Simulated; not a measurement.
# RbNdF4: from a guess to a relaxed structure, part 2 of 3

The task: take a trial cell of RbNdF4 to zero force and stress.

DFT PBE, scalar-relativistic, plane waves, PAW; 4f electrons in the core of a trivalent norm-conserving potential.

### 3 Rough relaxation on the coarse mesh

File input.yaml:

```yaml
crystal:
  lattice:
    - [0.0, 3.90193358, 3.90193358]
    - [3.90193358, 0.0, 3.90193358]
    - [3.90193358, 3.90193358, 0.0]
  atoms:
    - { symbol: Rb, position: [0.25, 0.25, 0.25] }
    - { symbol: Nd, position: [0.5, 0.5, 0.5] }
    - { symbol: F, position: [0.8751439, 0.37456831, 0.8751439] }
    - { symbol: F, position: [0.8751439, 0.8751439, 0.8751439] }
    - { symbol: F, position: [0.8751439, 0.8751439, 0.37456831] }
    - { symbol: F, position: [0.37456831, 0.8751439, 0.8751439] }
basis:
  ecutwfc: 660
kpoints:
  mp_grid: { grid: [4, 4, 4] }
hamiltonian:
  xc: pbe
  pseudopotentials:
    kind: paw
    paw: { Nd: "pseudopotentials/pbe/nc/lanthanide_3plus/Nd.nc.paw" }
scf:
  occupations: { method: gaussian, width: 0.1 }
  lower_state_search: "off"
output:
  forces: true
  stress: true
  eigenvalues: true
relax:
  adjacent_minimum: "off"
  f_tol: 0.04
  max_steps: 70
  cell: { stress_tol: 0.4 }
```

On the command line:

```console
$ dft run input.yaml --threads 1 --pin off --max-ram 2560MiB --backend cpu --events-out ev --progress --plain --runs-dir out
```

The program printed:

```text
Warning: RAYON_NUM_THREADS=1 ignored (pool sized by the plan → 1); use --threads N
Nd: read from a norm-conserving record beside PAW files; such a site has no one-centre terms, and under a hybrid no exact exchange with its core (scaled_semilocal), whatever hamiltonian.pseudopotentials.frozen_core_exchange says
Engine: dft, aarch64-unknown-linux-gnu
Pseudopotentials: kind: paw
Pseudopotential: Rb, paw, valence charge 9, recommended cutoff 420 eV (normal), Rb.paw
Pseudopotential: Nd, nc, valence charge 11, recommended cutoff 653.07327 eV (normal), <dir>
Pseudopotential: F, paw, valence charge 7, recommended cutoff 420 eV (normal), F.paw
Functional definition: PBE
  parameter kappa = 0.804
  parameter beta = 0.06672455060314922
  exchange = pbe_x(kappa = kappa, mu = beta*pi^2/3)
  correlation = pbe_c(beta = beta)
Crystal: 6 atoms, lattice volume = 118.815 Å³
Basis set: ecut = 660 eV, 4621 PW (Γ), exchange–correlation on 96×96×96 points (8 copies of the dense FFT grid, shifted against one another)
Bands: 30, of which v1, the nominal top of the filled ones, is band 24 counted from 1 (23 counted from 0)
Symmetry: 24 space group operations
Space group: F-43m (ITA 216), of the structure as read, at distance tolerance 4.9e-5 Å
k-points: 8 of 64 (time reversal used)
Non-local potential: Rb, projectors of the file, l = 0: 3, l = 1: 2, l = 2: 2
Non-local potential: Nd, projectors of the file, l = 0: 2, l = 1: 2, l = 2: 2, l = 3: 1
Non-local potential: F, projectors of the file, l = 0: 2, l = 1: 2, l = 2: 1
PAW form: soft (Blöchl's): semilocal exchange-correlation on the pseudo side does not see the compensation charge
PAW one-centre angular grid: Rb, 110 points (default); XC on 64 Gauss nodes
PAW one-centre angular grid: F, 110 points (default); XC on 64 Gauss nodes
Initial density: superposition of atomic densities (chi_scale 0.1, normalization cell, long waves kept (reshape's long-wave potential 0.02 eV rms))
Initial wavefunctions: pseudopotential atomic-orbital guess
Functional: x = pbe(κ = 0.804, μ = 0.2195149727645171), c = pbe(β = 0.06672455060314922)
SCF iter   1: F=—  HF=-7557.891336 eV  |F-HF|=—  |Δ(HF+E_count)|=         —  Δρ=4.09e-1  dr2=3.20e2  ethr=3.10e-3  ⟨swp⟩=6.0  Hψ=1121  notcnv=0
preconditioner: auto → Kerker (q_TF=auto, 2.346 Å⁻¹)  [metal: Δε(μ)=0.110 eV  Ē_g=8.177 eV  σ=0.100 eV  W_gap=0.47  n_scr=26 (ndim 8)  ℏωp=21.0 eV  f_vac=0.000  D(μ)=13.14/eV (n_scr^D=168)]
SCF iter   2: F=—  HF=-7542.441818 eV  |F-HF|=—  |Δ(HF+E_count)|=    1.54e1  Δρ=5.27e-2  dr2=4.03e0  ethr=3.10e-3  ⟨swp⟩=4.8  Hψ=642  notcnv=0  defer=1
preconditioner: auto → Resta (q_TF=auto, 2.346 Å⁻¹)  ε∞=4.4  [insulator: Δε(μ)=2.236 eV  Ē_g=12.203 eV  σ=0.100 eV  W_gap=1.00  n_scr=26 (ndim 8)  ℏωp=22.6 eV  f_vac=0.000  D(μ)=0.00/eV (n_scr^D=0)  ε∞_Penn≈4.4]
SCF iter   3: F=—  HF=-7541.573477 eV  |F-HF|=—  |Δ(HF+E_count)|=   8.68e-1  Δρ=3.57e-2  dr2=2.39e0  ethr=3.10e-3  ⟨swp⟩=3.1  Hψ=390  notcnv=0  defer=7
SCF iter   4: F=—  HF=-7540.753015 eV  |F-HF|=—  |Δ(HF+E_count)|=   8.20e-1  Δρ=1.44e-2  dr2=5.14e-1  ethr=3.10e-3  ⟨swp⟩=3.4  Hψ=529  notcnv=0  defer=6
SCF iter   5: F=—  HF=-7540.649702 eV  |F-HF|=—  |Δ(HF+E_count)|=   1.03e-1  Δρ=7.92e-3  dr2=1.32e-1  ethr=1.07e-3  ⟨swp⟩=2.9  Hψ=331  notcnv=0  defer=9
SCF iter   6: F=—  HF=-7540.634740 eV  |F-HF|=—  |Δ(HF+E_count)|=   1.50e-2  Δρ=5.04e-3  dr2=6.18e-2  ethr=2.75e-4  ⟨swp⟩=1.0  Hψ=231  notcnv=0  defer=9
SCF iter   7: F=—  HF=-7540.622792 eV  |F-HF|=—  |Δ(HF+E_count)|=   1.19e-2  Δρ=2.32e-3  dr2=1.29e-2  ethr=1.29e-4  ⟨swp⟩=1.4  Hψ=238  notcnv=0  defer=9
SCF iter   8: F=—  HF=-7540.620277 eV  |F-HF|=—  |Δ(HF+E_count)|=   2.51e-3  Δρ=1.09e-3  dr2=2.80e-3  ethr=2.68e-5  ⟨swp⟩=1.5  Hψ=258  notcnv=0  defer=9
SCF iter   9: F=—  HF=-7540.619656 eV  |F-HF|=—  |Δ(HF+E_count)|=   6.22e-4  Δρ=2.35e-4  dr2=1.41e-4  ethr=5.83e-6  ⟨swp⟩=2.2  Hψ=302  notcnv=0  defer=9
SCF iter  10: F=—  HF=-7540.619620 eV  |F-HF|=—  |Δ(HF+E_count)|=   3.56e-5  Δρ=2.89e-5  dr2=6.95e-7  ethr=2.93e-7  ⟨swp⟩=2.0  Hψ=360  notcnv=0  defer=9
SCF iter  11: F=—  HF=-7540.619519 eV  |F-HF|=—  |Δ(HF+E_count)|=   1.01e-4  Δρ=1.02e-5  dr2=1.08e-7  ethr=2.08e-10  ⟨swp⟩=13.4  Hψ=1471  notcnv=0
SCF iter  12: F=-7540.619519 eV  HF=-7540.619519 eV  |F-HF|=1.81e-9  |Δ(HF+E_count)|=   2.21e-8  Δρ=1.96e-6  dr2=2.93e-9  ethr=2.08e-10  ⟨swp⟩=4.0  Hψ=810  notcnv=0
SCF 1 converged in 12 iterations: F = -7540.619519 eV  dr2 = 2.93e-9
relax step   1: F+E_penalty+E_count = -7540.61951907 eV  Δ(F+E_penalty+E_count) = +0.000e0 eV  max|allowed force component| = 1.350e-1 eV/Å  Δτ_max = 0.0000 Å  P = -11.654 GPa  Ω = 118.815 Å³  (12 SCF iters, dr2 threshold 1.00e-7 eV, accepted)
Crystal: 6 atoms, lattice volume = 102.271 Å³
Basis set: ecut = 660 eV, 3839 PW (Γ), exchange–correlation on 96×96×96 points (8 copies of the dense FFT grid, shifted against one another)
Initial density: handed on by an earlier stage of this run
Initial wavefunctions: those handed on with the density
iter 1 solved again at ethr=1.22e-3 eV; its pass at ethr=3.10e-3 eV (dr2=5.87e-1 eV) is discarded
SCF iter   1: F=—  HF=-7541.876777 eV  |F-HF|=—  |Δ(HF+E_count)|=         —  Δρ=2.06e-2  dr2=5.87e-1  ethr=1.22e-3  ⟨swp⟩=1.0  Hψ=1422  notcnv=0
preconditioner: auto → Resta (q_TF=auto, 2.405 Å⁻¹)  ε∞=5.6  [insulator: Δε(μ)=1.097 eV  Ē_g=11.307 eV  σ=0.100 eV  W_gap=1.00  n_scr=26 (ndim 8)  ℏωp=24.4 eV  f_vac=0.000  D(μ)=0.00/eV (n_scr^D=0)  ε∞_Penn≈5.6]
SCF iter   2: F=—  HF=-7541.772486 eV  |F-HF|=—  |Δ(HF+E_count)|=   1.04e-1  Δρ=5.84e-3  dr2=7.02e-2  ethr=1.22e-3  ⟨swp⟩=2.1  Hψ=289  notcnv=0
SCF iter   3: F=—  HF=-7541.755759 eV  |F-HF|=—  |Δ(HF+E_count)|=   1.67e-2  Δρ=1.80e-3  dr2=7.05e-3  ethr=1.46e-4  ⟨swp⟩=2.1  Hψ=279  notcnv=0
SCF iter   4: F=—  HF=-7541.753438 eV  |F-HF|=—  |Δ(HF+E_count)|=   2.32e-3  Δρ=5.03e-4  dr2=3.29e-4  ethr=1.47e-5  ⟨swp⟩=3.0  Hψ=457  notcnv=0
SCF iter   5: F=—  HF=-7541.753313 eV  |F-HF|=—  |Δ(HF+E_count)|=   1.24e-4  Δρ=1.14e-4  dr2=1.58e-5  ethr=6.85e-7  ⟨swp⟩=2.6  Hψ=414  notcnv=0
SCF iter   6: F=—  HF=-7541.753315 eV  |F-HF|=—  |Δ(HF+E_count)|=   1.11e-6  Δρ=2.77e-5  dr2=8.93e-7  ethr=3.29e-8  ⟨swp⟩=2.1  Hψ=361  notcnv=0
SCF iter   7: F=-7541.753315 eV  HF=-7541.753315 eV  |F-HF|=1.49e-8  |Δ(HF+E_count)|=   2.99e-7  Δρ=5.22e-6  dr2=2.55e-8  ethr=1.25e-9  ⟨swp⟩=7.0  Hψ=1134  notcnv=0
SCF 2 converged in 7 iterations: F = -7541.753315 eV  dr2 = 2.55e-8
relax step   2: F+E_penalty+E_count = -7541.75331489 eV  Δ(F+E_penalty+E_count) = -1.134e0 eV  max|allowed force component| = 3.775e-2 eV/Å  Δτ_max = 0.0294 Å  P = -9.519 GPa  Ω = 102.271 Å³  energy of the carried Pulay correction = +3.173e-4 eV  (7 SCF iters, dr2 threshold 6.00e-7 eV, accepted)
Crystal: 6 atoms, lattice volume = 87.377 Å³
Basis set: ecut = 660 eV, 3383 PW (Γ), exchange–correlation on 96×96×96 points (8 copies of the dense FFT grid, shifted against one another)
iter 1 solved again at ethr=1.04e-3 eV; its pass at ethr=3.10e-3 eV (dr2=4.98e-1 eV) is discarded
SCF iter   1: F=—  HF=-7542.506988 eV  |F-HF|=—  |Δ(HF+E_count)|=         —  Δρ=1.96e-2  dr2=4.99e-1  ethr=1.04e-3  ⟨swp⟩=1.0  Hψ=1411  notcnv=0
preconditioner: auto → none  [insulator: Δε(μ)=1.484 eV  Ē_g=12.146 eV  σ=0.100 eV  W_gap=1.00  n_scr=14 (ndim 8)  ℏωp=26.4 eV  f_vac=0.000  D(μ)=0.00/eV (n_scr^D=0)  ε∞_Penn≈5.7]
SCF iter   2: F=—  HF=-7542.387243 eV  |F-HF|=—  |Δ(HF+E_count)|=   1.20e-1  Δρ=4.98e-3  dr2=1.11e-2  ethr=1.04e-3  ⟨swp⟩=3.0  Hψ=412  notcnv=0
SCF iter   3: F=—  HF=-7542.382490 eV  |F-HF|=—  |Δ(HF+E_count)|=   4.75e-3  Δρ=1.69e-3  dr2=1.29e-3  ethr=2.32e-5  ⟨swp⟩=2.9  Hψ=427  notcnv=0
SCF iter   4: F=—  HF=-7542.382435 eV  |F-HF|=—  |Δ(HF+E_count)|=   5.54e-5  Δρ=7.56e-4  dr2=2.49e-4  ethr=2.70e-6  ⟨swp⟩=2.1  Hψ=328  notcnv=0
SCF iter   5: F=—  HF=-7542.382319 eV  |F-HF|=—  |Δ(HF+E_count)|=   1.16e-4  Δρ=1.91e-4  dr2=1.32e-5  ethr=5.19e-7  ⟨swp⟩=3.0  Hψ=496  notcnv=0
SCF iter   6: F=-7542.382320 eV  HF=-7542.382320 eV  |F-HF|=8.83e-8  |Δ(HF+E_count)|=   4.93e-7  Δρ=2.85e-5  dr2=2.85e-7  ethr=1.25e-9  ⟨swp⟩=6.6  Hψ=1440  notcnv=0
SCF 3 converged in 6 iterations: F = -7542.382320 eV  dr2 = 2.85e-7
relax step   3: F+E_penalty+E_count = -7542.38231952 eV  Δ(F+E_penalty+E_count) = -6.290e-1 eV  max|allowed force component| = 1.548e-1 eV/Å  Δτ_max = 0.0298 Å  P = -3.049 GPa  Ω = 87.377 Å³  energy of the carried Pulay correction = +6.468e-4 eV  (6 SCF iters, dr2 threshold 6.00e-7 eV, accepted)
Crystal: 6 atoms, lattice volume = 81.473 Å³
Basis set: ecut = 660 eV, 3119 PW (Γ), exchange–correlation on 96×96×96 points (8 copies of the dense FFT grid, shifted against one another)
iter 1 solved again at ethr=1.93e-4 eV; its pass at ethr=3.10e-3 eV (dr2=9.25e-2 eV) is discarded
SCF iter   1: F=—  HF=-7542.428697 eV  |F-HF|=—  |Δ(HF+E_count)|=         —  Δρ=1.00e-2  dr2=9.00e-2  ethr=1.93e-4  ⟨swp⟩=2.0  Hψ=1316  notcnv=0
preconditioner: auto → none  [insulator: Δε(μ)=2.038 eV  Ē_g=13.572 eV  σ=0.100 eV  W_gap=1.00  n_scr=14 (ndim 8)  ℏωp=27.9 eV  f_vac=0.000  D(μ)=0.00/eV (n_scr^D=0)  ε∞_Penn≈5.2]
SCF iter   2: F=—  HF=-7542.401388 eV  |F-HF|=—  |Δ(HF+E_count)|=   2.73e-2  Δρ=3.23e-3  dr2=2.88e-3  ethr=1.88e-4  ⟨swp⟩=2.1  Hψ=384  notcnv=0
SCF iter   3: F=—  HF=-7542.400831 eV  |F-HF|=—  |Δ(HF+E_count)|=   5.57e-4  Δρ=1.14e-3  dr2=2.50e-4  ethr=5.99e-6  ⟨swp⟩=2.0  Hψ=394  notcnv=0
SCF iter   4: F=—  HF=-7542.400845 eV  |F-HF|=—  |Δ(HF+E_count)|=   1.38e-5  Δρ=2.86e-4  dr2=1.09e-5  ethr=5.20e-7  ⟨swp⟩=2.6  Hψ=429  notcnv=0
iter 5 did not close the SCF: its close was put off for the readings that it lacked (scf_convergence_deferred on its scf_iter line)
SCF iter   5: F=-7542.400860 eV  HF=-7542.400860 eV  |F-HF|=2.80e-7  |Δ(HF+E_count)|=   1.47e-5  Δρ=4.21e-5  dr2=4.72e-7  ethr=2.27e-8  ⟨swp⟩=2.0  Hψ=413  notcnv=0
SCF iter   6: F=-7542.400860 eV  HF=-7542.400860 eV  |F-HF|=2.29e-9  |Δ(HF+E_count)|=   4.15e-7  Δρ=2.83e-6  dr2=5.47e-9  ethr=9.84e-10  ⟨swp⟩=4.0  Hψ=1161  notcnv=0
SCF 4 converged in 6 iterations: F = -7542.400860 eV  dr2 = 5.47e-9
relax step   4: F+E_penalty+E_count = -7542.40086032 eV  Δ(F+E_penalty+E_count) = -1.854e-2 eV  max|allowed force component| = 2.066e-1 eV/Å  Δτ_max = 0.0361 Å  P = +2.262 GPa  Ω = 81.473 Å³  energy of the carried Pulay correction = +7.910e-4 eV  (6 SCF iters, dr2 threshold 6.00e-7 eV, accepted)
Crystal: 6 atoms, lattice volume = 83.720 Å³
Basis set: ecut = 660 eV, 3215 PW (Γ), exchange–correlation on 96×96×96 points (8 copies of the dense FFT grid, shifted against one another)
iter 1 solved again at ethr=3.35e-5 eV; its pass at ethr=3.10e-3 eV (dr2=1.61e-2 eV) is discarded
SCF iter   1: F=—  HF=-7542.433155 eV  |F-HF|=—  |Δ(HF+E_count)|=         —  Δρ=4.54e-3  dr2=1.59e-2  ethr=3.35e-5  ⟨swp⟩=2.0  Hψ=1257  notcnv=0
preconditioner: auto → none  [insulator: Δε(μ)=2.355 eV  Ē_g=13.609 eV  σ=0.100 eV  W_gap=1.00  n_scr=14 (ndim 8)  ℏωp=27.5 eV  f_vac=0.000  D(μ)=0.00/eV (n_scr^D=0)  ε∞_Penn≈5.1]
SCF iter   2: F=—  HF=-7542.427880 eV  |F-HF|=—  |Δ(HF+E_count)|=   5.28e-3  Δρ=1.67e-3  dr2=6.63e-4  ethr=3.31e-5  ⟨swp⟩=2.0  Hψ=331  notcnv=0
SCF iter   3: F=—  HF=-7542.427801 eV  |F-HF|=—  |Δ(HF+E_count)|=   7.80e-5  Δρ=5.76e-4  dr2=5.01e-5  ethr=1.38e-6  ⟨swp⟩=2.1  Hψ=397  notcnv=0
SCF iter   4: F=—  HF=-7542.427748 eV  |F-HF|=—  |Δ(HF+E_count)|=   5.37e-5  Δρ=1.68e-4  dr2=3.75e-6  ethr=1.04e-7  ⟨swp⟩=2.8  Hψ=421  notcnv=0
iter 5 did not close the SCF: its close was put off for the readings that it lacked (scf_convergence_deferred on its scf_iter line)
SCF iter   5: F=-7542.427752 eV  HF=-7542.427752 eV  |F-HF|=4.63e-8  |Δ(HF+E_count)|=   3.93e-6  Δρ=1.73e-5  dr2=7.05e-8  ethr=7.81e-9  ⟨swp⟩=2.1  Hψ=399  notcnv=0
SCF iter   6: F=-7542.427752 eV  HF=-7542.427752 eV  |F-HF|=2.66e-9  |Δ(HF+E_count)|=   6.43e-8  Δρ=2.10e-6  dr2=4.73e-9  ethr=1.47e-10  ⟨swp⟩=3.0  Hψ=944  notcnv=0
SCF 5 converged in 6 iterations: F = -7542.427752 eV  dr2 = 4.73e-9
relax step   5: F+E_penalty+E_count = -7542.42775171 eV  Δ(F+E_penalty+E_count) = -2.689e-2 eV  max|allowed force component| = 7.657e-3 eV/Å  Δτ_max = 0.0204 Å  P = -0.075 GPa  Ω = 83.720 Å³  energy of the carried Pulay correction = +7.351e-4 eV  (6 SCF iters, dr2 threshold 6.00e-7 eV, accepted)
Basis set: ecut = 660 eV, 3215 PW (Γ), exchange–correlation on 90×90×90 points (8 copies of the dense FFT grid, shifted against one another)
Initial wavefunctions: pseudopotential atomic-orbital guess (no wavefunctions were taken with the density)
iter 1 solved again at ethr=1.14e-6 eV; its pass at ethr=3.10e-3 eV (dr2=5.46e-4 eV) is discarded
SCF iter   1: F=—  HF=-7542.424378 eV  |F-HF|=—  |Δ(HF+E_count)|=         —  Δρ=3.27e-4  dr2=5.37e-6  ethr=1.14e-6  ⟨swp⟩=3.4  Hψ=1854  notcnv=0
preconditioner: auto → none  [insulator: Δε(μ)=2.250 eV  Ē_g=13.551 eV  σ=0.100 eV  W_gap=1.00  n_scr=14 (ndim 8)  ℏωp=27.5 eV  f_vac=0.000  D(μ)=0.00/eV (n_scr^D=0)  ε∞_Penn≈5.1]
SCF iter   2: F=—  HF=-7542.424398 eV  |F-HF|=—  |Δ(HF+E_count)|=   1.96e-5  Δρ=1.64e-4  dr2=1.33e-6  ethr=1.12e-8  ⟨swp⟩=2.1  Hψ=419  notcnv=0
SCF iter   3: F=—  HF=-7542.424494 eV  |F-HF|=—  |Δ(HF+E_count)|=   9.59e-5  Δρ=5.64e-6  dr2=1.25e-8  ethr=2.76e-9  ⟨swp⟩=2.0  Hψ=416  notcnv=0
iter 4 did not close the SCF: its close was put off for the readings that it lacked (scf_convergence_deferred on its scf_iter line)
SCF iter   4: F=-7542.424494 eV  HF=-7542.424494 eV  |F-HF|=3.03e-10  |Δ(HF+E_count)|=  3.55e-10  Δρ=1.69e-6  dr2=1.31e-9  ethr=2.61e-11  ⟨swp⟩=2.0  Hψ=432  notcnv=0
iter 5 did not close the SCF: its close was put off for the readings that it lacked (scf_convergence_deferred on its scf_iter line)
SCF iter   5: F=-7542.424494 eV  HF=-7542.424494 eV  |F-HF|=1.64e-11  |Δ(HF+E_count)|=  6.57e-10  Δρ=4.89e-7  dr2=5.85e-11  ethr=2.72e-12  ⟨swp⟩=2.0  Hψ=336  notcnv=0
SCF iter   6: F=-7542.424494 eV  HF=-7542.424494 eV  |F-HF|=0.00e0  |Δ(HF+E_count)|=  4.00e-11  Δρ=7.24e-8  dr2=1.97e-12  ethr=1.00e-12  ⟨swp⟩=3.1  Hψ=803  notcnv=0
SCF 6 converged in 6 iterations: F = -7542.424494 eV  dr2 = 1.97e-12
relax step   6: F+E_penalty+E_count = -7542.42449359 eV  Δ(F+E_penalty+E_count) = +3.258e-3 eV  max|allowed force component| = 7.747e-3 eV/Å  Δτ_max = 0.0000 Å  P = -0.052 GPa  Ω = 83.720 Å³  stress off target by 5.17e-2 GPa  SCF on the basis re-selected at this cell (its energy is not comparable with the rows above)  (6 SCF iters)
basis re-selected at this cell: Δ(F+E_penalty+E_count) = +3.258e-3 eV, ΔP = +0.023 GPa vs the last step (what re-selecting the basis moved, of the pressure what is left beyond the Pulay correction that the steps carried, after the strain that the cell walked since its last selection, with what the two solves' SCF thresholds leave and, on support functions, any second-order correction that the steps lacked; it is no measure of the basis error at this ecutwfc). The dense FFT grid was sized anew with the basis: this SCF ran on 45×45×45 points, the steps before it on 48×48×48, so part of this shift can come from that change (see relax.cell in the input reference). This SCF's stress stands 5.17e-2 GPa from its target on what of the cell is left free (relax.cell.stress_tol is 4.00e-1 GPa) and its largest allowed force component is 7.75e-3 eV/Å (relax.f_tol is 4.00e-2 eV/Å): within both
SCF converged after 6 iterations
Free energy (F): -7542.424494 eV
Harris-Foulkes:  -7542.424494 eV  (|F-HF|=0.00e0)
Internal energy: -7542.424494 eV  (E = F + TS)
E sigma→0 (E₀):  -7542.424494 eV
Fermi energy:    9.778552 eV
--- Per-component energies (eV) ---
  E_band       = -125.990082
  E_kinetic    = 1253.449534
  E_local      = -2751.608696  (includes V_loc(G=0)·N_el)
  E_nonlocal   = 519.799024
  E_hartree    = 939.532389
  E_xc         = -705.009657
  E_vxc        = -726.905736  (∫ρ·V_xc dr)
  E_paw        = -3419.075965  (= ΣΔE_a)
  E_vpaw       = -299.790234  (= ΣTr[D̂ρ^β])
  E_aug_tail   = 0.001216  (compensation charges beyond the density's cutoff)
  E_ewald      = -3379.512338
  E_smearing   = -0.000000  (= −TS)
  E_closure    = 0.000000  (closes the sum)
  Σ components = -7542.424494   (vs F -7542.424494, Δ=0.00e0)
--- Forces (eV/Å), atoms counted from 1 ---
  atom   1  Rb    -0.00000000     0.00000000     0.00000000
  atom   2  Nd     0.00000000    -0.00000000    -0.00000000
  atom   3  F      0.00774700    -0.00774700     0.00774700
  atom   4  F     -0.00774700    -0.00774700    -0.00774700
  atom   5  F      0.00774700     0.00774700    -0.00774700
  atom   6  F     -0.00774700     0.00774700     0.00774700
  max |Σ_I F_I| component: 2.43e-17 eV/Å
--- Stress (GPa, compression-positive) ---
       -0.051747      -0.000000      -0.000000
       -0.000000      -0.051747       0.000000
       -0.000000       0.000000      -0.051747
  P = ⅓ Tr σ = -0.0517 GPa (-0.517 kbar)
--- Band table (eV; the first three rows and the last of 8) ---
  k-point 0: bands = ["-30.7840", "-18.3754", "-12.7869", "-11.8212", "-11.8212", "-11.8212", "-11.5371", "-11.5371", "-11.5371", "-2.6575", "-2.6575", "-2.6575", "4.5039", "4.7022", "4.7022", "5.0416", "5.0416", "5.0416", "7.4428", "7.4428", "7.4428", "8.6552", "8.6552", "8.6552", "11.8154", "11.8154", "11.8154", "12.4743", "12.5181", "12.5181"]
  k-point 1: bands = ["-30.7814", "-18.3886", "-12.8407", "-11.9425", "-11.8215", "-11.8215", "-11.5524", "-11.5524", "-11.3719", "-2.6269", "-2.6269", "-2.5168", "4.6714", "5.0361", "5.0414", "5.0414", "5.2073", "5.2073", "7.0073", "7.0073", "7.4503", "7.9752", "8.5861", "8.5861", "11.5816", "11.6313", "11.6313", "12.4865", "12.4865", "13.6618"]
  k-point 2: bands = ["-30.7787", "-18.4009", "-12.9217", "-11.9947", "-11.8191", "-11.8191", "-11.5707", "-11.5707", "-11.2369", "-2.5918", "-2.5918", "-2.4440", "4.7509", "5.1689", "5.1689", "5.6721", "5.8610", "5.8610", "6.3183", "6.3183", "7.0832", "7.4579", "8.5244", "8.5244", "10.9051", "11.8223", "11.8223", "12.0153", "12.0153", "14.2782"]
  k-point 7: bands = ["-30.7770", "-18.4086", "-12.7223", "-12.4890", "-11.9984", "-11.6893", "-11.4994", "-11.3010", "-11.2497", "-2.6454", "-2.4860", "-2.3897", "5.2156", "5.2886", "5.4194", "5.5583", "5.8464", "5.9815", "6.4470", "6.4670", "6.9189", "6.9763", "8.2942", "8.3067", "11.0081", "11.0165", "11.6062", "11.9127", "12.1966", "14.5714"]
--- Relaxed structure (5 steps of the walk, 5 accepted, 1 SCFs on fresh bases) ---
  F+E_penalty+E_count = -7542.42449359 eV   max|allowed force component| = 7.747e-3 eV/Å   (the final SCF, on the basis selected at the relaxed cell)
  cell:  # Å, volume = 83.7196 Å³
    - [4.944876732966885e-34, 3.4721545636776416, 3.4721545636776416]
    - [3.4721545636776416, -4.666580417796473e-33, 3.4721545636776416]
    - [3.4721545636776416, 3.4721545636776416, -2.0233581508176244e-33]
  atoms:
    - { symbol: Rb, position: [0.25, 0.25, 0.25] }
    - { symbol: Nd, position: [0.5, 0.5, 0.5] }
    - { symbol: F, position: [0.8740117650311431, 0.37796470490657075, 0.8740117650311431] }
    - { symbol: F, position: [0.8740117650311431, 0.8740117650311431, 0.8740117650311431] }
    - { symbol: F, position: [0.8740117650311431, 0.8740117650311431, 0.37796470490657075] }
    - { symbol: F, position: [0.37796470490657075, 0.8740117650311431, 0.8740117650311431] }
```

Run time: 26 s. Hardware: 1 thread of Arm Neoverse V2, shared host; peak memory 0.38 GiB.

Step by step:

| step | energy from step 1 (eV/cell) | largest force component (eV/Å) | pressure (GPa) | volume (Å³) |
| --- | --- | --- | --- | --- |
| 1 | 0.0000 | 0.1350 | -11.65 | 118.81 |
| 2 | -1.1338 | 0.0378 | -9.52 | 102.27 |
| 3 | -1.7628 | 0.1548 | -3.05 | 87.38 |
| 4 | -1.7813 | 0.2066 | 2.26 | 81.47 |
| 5 | -1.8082 | 0.0077 | -0.08 | 83.72 |
| 6 | -1.8050 | 0.0077 | -0.05 | 83.72 |

Step 1 is the start. Step 6 repeats the geometry before it on a plane-wave basis chosen anew for that cell, so its energy need not be comparable with the rows above.

Lengths and angles in the start's conventional setting:

|  | before | after | change |
| --- | --- | --- | --- |
| a (Å) | 7.804 | 6.944 | -11.0 % |
| b (Å) | 7.804 | 6.944 | -11.0 % |
| c (Å) | 7.804 | 6.944 | -11.0 % |
| volume (Å³/atom) | 19.80 | 13.95 | -29.5 % |
| shortest distance (Å) | 2.756 | 2.436 | -11.6 % |
| space group (0.01 Å) | F-43m | F-43m | same |

Forces and stress were held to the start's 24 operations: a distortion of lower symmetry was not tested.

[end of part 2 of 3]
